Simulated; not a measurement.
# HgTe: response to strain

Aim: deform HgTe (zz strain of +1 %) and compute stress, forces and field gradients with LAPW, PAW and all-electron datasets made for the crystal.

Program: an electronic-structure code. Level of theory: DFT PBEsol, scalar-relativistic. These are calculated values, not measurements.

### Step 1. The system as given

The structure is cubic, space group Fm-3m (No. 225). Conventional cell: a = 5.843 Å, b = 5.843 Å, c = 5.843 Å, α = 90.00°, β = 90.00°, γ = 90.00°. Hg (site symmetry m-3m) has 6 Te at 2.92 Å as nearest neighbours. Te (site symmetry m-3m) has 6 Hg at 2.92 Å as nearest neighbours.

Structure file:

```cif
data_structure
_symmetry_space_group_name_H-M 'Fm-3m'
_symmetry_Int_Tables_number 225
_cell_length_a 5.8430
_cell_length_b 5.8430
_cell_length_c 5.8430
_cell_angle_alpha 90.000
_cell_angle_beta 90.000
_cell_angle_gamma 90.000
_cell_volume 199.48
loop_
_atom_site_label
_atom_site_type_symbol
_atom_site_symmetry_multiplicity
_atom_site_Wyckoff_symbol
_atom_site_fract_x
_atom_site_fract_y
_atom_site_fract_z
_atom_site_occupancy
Hg1 Hg 4 a 0.00000 0.00000 0.00000 1
Te1 Te 4 b 0.50000 0.00000 0.00000 1
```

The file gives the conventional cell by its symmetry; the runs use the cell typed in the input.

Atoms are numbered in the order of the input: Hg1, Te2.

### Step 2. After the deformation

Space group Fm-3m before, I4/mmm after.

### Step 3. LAPW, all electrons

The input, input.yaml:

```yaml
crystal:
  lattice:
    - [0.0, 2.9215, 2.950715]
    - [2.9215, 0.0, 2.950715]
    - [2.9215, 2.9215, 0.0]
  atoms:
    - { symbol: Hg, position: [0.0, 0.0, 0.0] }
    - { symbol: Te, position: [0.5, 0.5, 0.5] }
kpoints:
  mp_grid: { grid: [12, 12, 12] }
  band_path:
    path:
      - [0.0, 0.0, 0.0]
      - [0.0, 0.5, 0.5]
      - [0.25, 0.75, 0.5]
      - [0.0, 0.5, 0.0]
      - [0.0, 0.0, 0.0]
      - [0.5, 0.5, 0.0]
      - [0.3725370062, 0.6274629938, 0.0]
      - [-0.3725370062, 0.3725370062, 0.0]
      - [0.0, 0.0, 0.0]
    npoints: 5
scf:
  occupations: { method: fermi_dirac, width: 0.08 }
hamiltonian:
  xc: pbesol
  pseudopotentials: { kind: all_electron, lapw: { basis_error: 0.001 } }
output:
  forces: true
  stress: true
  eigenvalues: true
```

Started as:

```sh
$ dft run input.yaml --threads 1 --pin off --max-ram 3072MiB --backend cpu --events-out ev --progress --plain --runs-dir out
```

The log of the run, shortened:

```text
LAPW: plane waves up to 7.812 Å⁻¹, error target 1.0e-3 eV per atom; small_component_spin mean_spin; Te in spheres of 1.437 Å, 24 of its electrons in bands, Dirac shells []; Hg in spheres of 1.485 Å, 34 of its electrons in bands, Dirac shells []
[...]
Pseudopotentials: kind: all_electron
Pseudopotential: Hg, LAPW, valence charge 34, Koelling and Harmon's equation, gaussian nucleus
Pseudopotential: Te, LAPW, valence charge 24, Koelling and Harmon's equation, gaussian nucleus
Functional definition: PBEsol
[...]
Crystal: 2 atoms, lattice volume = 50.370 Å³
Basis set: ecut = 232.48728926325157 eV, 411 PW (Γ), exchange–correlation at level 2
Bands: 35, of which v1, the nominal top of the filled ones, is band 29 counted from 1 (28 counted from 0)
Symmetry: 16 space group operations
Space group: I4/mmm (ITA 139), of the structure as read, at distance tolerance 3.7e-5 Å
k-points: 163 of 1728
[...]
SCF iter   1: F=—  HF=-718490.684012 eV  |F-HF|=—  |Δ(HF+E_count)|=         —  Δρ=1.85e-2  dr2=3.07e-1  ethr=5.29e-4  ⟨swp⟩=2.6  Hψ=35344  notcnv=0
[...]
SCF iter   7: F=-718490.449781 eV  HF=-718490.449781 eV  |F-HF|=2.60e-8  |Δ(HF+E_count)|=   3.20e-7  Δρ=5.85e-6  dr2=7.03e-9  ethr=2.72e-10  ⟨swp⟩=3.0  Hψ=17234  notcnv=0
[...]
NSCF: frozen V_eff on 41 k-points
SCF converged after 7 iterations
Free energy (F): -718490.449781 eV
[...]
E sigma→0 (E₀):  -718490.437921 eV
Entropy (-TS):   -0.023720 eV (-11.860 meV/atom)
Fermi energy:    16.011584 eV
[...]
--- Forces (eV/Å), atoms counted from 1 ---
  atom   1  Hg    -0.00000000    -0.00000000     0.00000000
  atom   2  Te     0.00000000    -0.00000000     0.00000000
[...]
--- Stress (GPa, compression-positive) ---
        5.517082       0.000000       0.000000
        0.000000       5.517082       0.000000
        0.000000       0.000000       4.612010
  P = ⅓ Tr σ = 5.2154 GPa (52.154 kbar)
--- Band table (eV; the first three rows and the last of 163) ---
[...]
```

Run time: 63 s. Hardware: 1 thread of Arm Neoverse V1, shared host; peak memory 0.72 GiB.

In short: pressure 5.22 GPa; no gap.

### Step 4. PAW with frozen cores

The input, input.yaml:

```yaml
crystal:
  lattice:
    - [0.0, 2.9215, 2.950715]
    - [2.9215, 0.0, 2.950715]
    - [2.9215, 2.9215, 0.0]
  atoms:
    - { symbol: Hg, position: [0.0, 0.0, 0.0] }
    - { symbol: Te, position: [0.5, 0.5, 0.5] }
kpoints:
  mp_grid: { grid: [12, 12, 12] }
scf:
  occupations: { method: fermi_dirac, width: 0.08 }
hamiltonian:
  xc: pbesol
  pseudopotentials: { kind: paw }
output:
  forces: true
  stress: true
  eigenvalues: true
  efg: { contact_densities: true }
```

Started as:

```sh
$ dft run input.yaml --threads 1 --pin off --max-ram 3072MiB --backend cpu --events-out ev --progress --plain --runs-dir out
```

The log of the run, shortened:

```text
Te, Hg: output.efg is read without spin–orbit coupling, which moves field gradients at and beside such atoms by some per cent and up to a factor of two; PAW files take it under magnetization.noncollinear and magnetization.spin_orbit
[...]
Pseudopotentials: kind: paw
Pseudopotential: Hg, paw, valence charge 20, recommended cutoff 420 eV (normal)
Pseudopotential: Te, paw, valence charge 16, recommended cutoff 420 eV (normal)
[... 1 set-up line as earlier in the session ...]
[...]
Crystal: 2 atoms, lattice volume = 50.370 Å³
Basis set: ecut = 420 eV, 949 PW (Γ), exchange–correlation on 60×60×60 points (8 copies of the dense FFT grid, shifted against one another)
Bands: 22, of which v1, the nominal top of the filled ones, is band 18 counted from 1 (17 counted from 0)
[... 2 set-up lines as earlier in the session ...]
k-points: 163 of 1728
[...]
Free energy (F): -20569.598834 eV
[...]
E sigma→0 (E₀):  -20569.586975 eV
Entropy (-TS):   -0.023717 eV (-11.859 meV/atom)
Fermi energy:    13.190032 eV
[...]
--- Forces (eV/Å), atoms counted from 1 ---
  atom   1  Hg    -0.00000000     0.00000000     0.00000000
  atom   2  Te     0.00000000     0.00000000     0.00000000
[...]
--- Stress (GPa, compression-positive) ---
        5.509123       0.000000       0.000000
        0.000000       5.509123       0.000000
        0.000000       0.000000       4.601367
  P = ⅓ Tr σ = 5.2065 GPa (52.065 kbar)
--- PAW observables at the nuclei: V_zz in 10²¹ V/m², potentials from the cell's mean, atoms counted from 1 ---
  atom   1  Hg V_zz =    +1.053126   η = 0.0000   by run symmetry: allowed
            electrostatic potential = -16793.732573 V   contact ρ = 14111673.212077 e/Å³
  atom   2  Te V_zz =    -2.010002   η = 0.0000   by run symmetry: allowed
            electrostatic potential = -8652.708561 V   contact ρ = 1466677.812806 e/Å³
--- Band table (eV; the first three rows and the last of 163) ---
[... band rows left out ...]
[...]
```

It took 12 s on 1 thread of Arm Neoverse V1, shared host; peak memory 0.49 GiB.

Read from it: pressure 5.21 GPa; no gap; Vzz Hg1 1.05 (η = 0.00), Te2 -2.01 (η = 0.00) (10²¹ V/m²).

### Step 5. All-electron PAW on datasets made for the crystal

Edit input.yaml of step 4 so:

```diff
@@ -14,3 +14,3 @@
   xc: pbesol
-  pseudopotentials: { kind: paw }
+  pseudopotentials: { kind: all_electron, datasets: crystal }
 output:
```

Started as:

```sh
$ dft run input.yaml --threads 1 --pin off --max-ram 3072MiB --backend cpu --events-out ev --progress --plain --runs-dir out
```

The log of the run, shortened:

```text
[...]
Te, Hg: output.efg is read without spin–orbit coupling, which moves field gradients at and beside such atoms by some per cent and up to a factor of two; PAW files take it under magnetization.noncollinear and magnetization.spin_orbit
[...]
[... 1 set-up line as earlier in the session ...]
Pseudopotential: Hg, paw, valence charge 20, recommended cutoff 260 eV (normal), Koelling and Harmon's equation, gaussian nucleus
Pseudopotential: Te, paw, valence charge 16, recommended cutoff 260 eV (normal), Koelling and Harmon's equation, gaussian nucleus
[... 1 set-up line as earlier in the session ...]
[...]
Crystal: 2 atoms, lattice volume = 50.370 Å³
Basis set: ecut = 260 eV, 531 PW (Γ), exchange–correlation on 48×48×48 points (8 copies of the dense FFT grid, shifted against one another)
Bands: 13, of which v1, the nominal top of the filled ones, is band 9 counted from 1 (8 counted from 0)
[...]
  atom   1  Hg    -0.00000000     0.00000000     0.00000000
  atom   2  Te     0.00000000    -0.00000000     0.00000000
[...]
--- Stress (GPa, compression-positive) ---
        5.516152       0.000000       0.000000
        0.000000       5.516152       0.000000
        0.000000       0.000000       4.611066
  P = ⅓ Tr σ = 5.2145 GPa (52.145 kbar)
  It holds what live shells' own plane waves past their cutoff add
--- PAW observables at the nuclei: V_zz in 10²¹ V/m², potentials from the cell's mean, atoms counted from 1 ---
  atom   1  Hg V_zz =    +1.033735   η = 0.0000   by run symmetry: allowed
            electrostatic potential = -16790.610735 V   contact ρ = 14102700.174092 e/Å³
  atom   2  Te V_zz =    -1.985573   η = 0.0000   by run symmetry: allowed
            electrostatic potential = -8650.721292 V   contact ρ = 1466503.704225 e/Å³
--- Band table (eV; the first three rows and the last of 163) ---
  k-point 0: bands = ["3.0573", "8.8524", "8.8708", "8.9049", "8.9330", "8.9330", "15.0980", "15.0980", "15.1732", "15.5709", "23.7031"]
[...]
```

Run time: 18 s. Hardware: 1 thread of Arm Neoverse V1, shared host; peak memory 0.62 GiB.

Result: pressure 5.21 GPa; no gap; Vzz Hg1 1.03 (η = 0.00), Te2 -1.99 (η = 0.00) (10²¹ V/m²).

### Step 6. Stress and forces compared

Stress (GPa, compression positive):

| method | xx | yy | zz | yz | xz | xy |
| --- | --- | --- | --- | --- | --- | --- |
| LAPW | 5.52 | 5.52 | 4.61 | 0.00 | 0.00 | 0.00 |
| PAW | 5.51 | 5.51 | 4.60 | 0.00 | 0.00 | 0.00 |
| crystal datasets | 5.52 | 5.52 | 4.61 | 0.00 | 0.00 | 0.00 |

| method | pressure (GPa) | Vzz Hg1 (10²¹ V/m²) | Vzz Te2 (10²¹ V/m²) | SCF cycles, all passes |
| --- | --- | --- | --- | --- |
| LAPW | 5.22 | – | – | 7 |
| PAW | 5.21 | 1.05 | -2.01 | 6 |
| crystal datasets | 5.21 | 1.03 | -1.99 | 9 |

### Step 7. What came out

| quantity | value |
| --- | --- |
| pressure | LAPW 5.22, PAW 5.21, crystal datasets 5.21 GPa |
| largest shear or deviatoric stress (LAPW) | 0.60 GPa |

**Reading.** The largest part of the stress beyond the pressure is 0.60 GPa in size, in the zz component; the atoms are carried along and not relaxed. No run of the undeformed cell stands beside it, so the pressure holds what the given cell had before the change. PAW: stress within 0.01 GPa of LAPW. Crystal datasets: stress within 0.01 GPa of LAPW. Spin-orbit coupling is left out, though the cell holds Hg; in elements this heavy it can shift bands and gaps by tenths of an eV.
